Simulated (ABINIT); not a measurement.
Here is an ABINIT 10.8.3 (patched build) calculation.

The input run.abi:

```
pp_dirpath "./"
pseudos "Al.upf"

acell 3*1.0
rprim
     5.3921501932     0.1161709135     0.0614444449
    -2.5954689123     4.4869468131    -0.0469634736
     0.1996533445    -0.0609361086    17.5186039931
ntypat 1
znucl 13
natom 4
typat 1 1 1 1
xred
     0.6666666667     0.3333333333     0.7500000000
     0.0000000000     0.0000000000     0.5000000000
     0.3333333333     0.6666666667     0.2500000000
     0.0000000000     0.0000000000     0.0000000000
chkprim 0
chksymtnons 0
tolsym 1.0e-6

ecut 16.0

kptopt 1
ngkpt 8 8 2
nshiftk 1
shiftk 0.0 0.0 0.0

ixc 7

nband 10
occopt 3
tsmear 0.00183747

nstep 100
tolvrs 1.0e-10

iomode 3
prtwf 0
prteig 0
prtebands 0
prtvol 2
prtden 1
prtvha 1
prtvclmb 1
prtpot 1
prtelf 1
```

Potentials or basis: PseudoDojo NC SR LDA v0.4.1 standard.

The run is started by

```console
$ abinit run.abi > log 2>&1
```

What does it give for the largest force?

0.011 eV/Å.

Estimate the band gap on the k mesh.

none (metal or under the smearing width).

Stress tensor (GPa, compression positive):
```
 1.54  1.16  2.64
 1.16 -1.11 -0.34
 2.64 -0.34 -1.48
```

The LDA single point behind this (4 atoms in its input) took 19 s of wall time on one thread of Arm Neoverse V1. The host was shared with other jobs, which can slow a run.
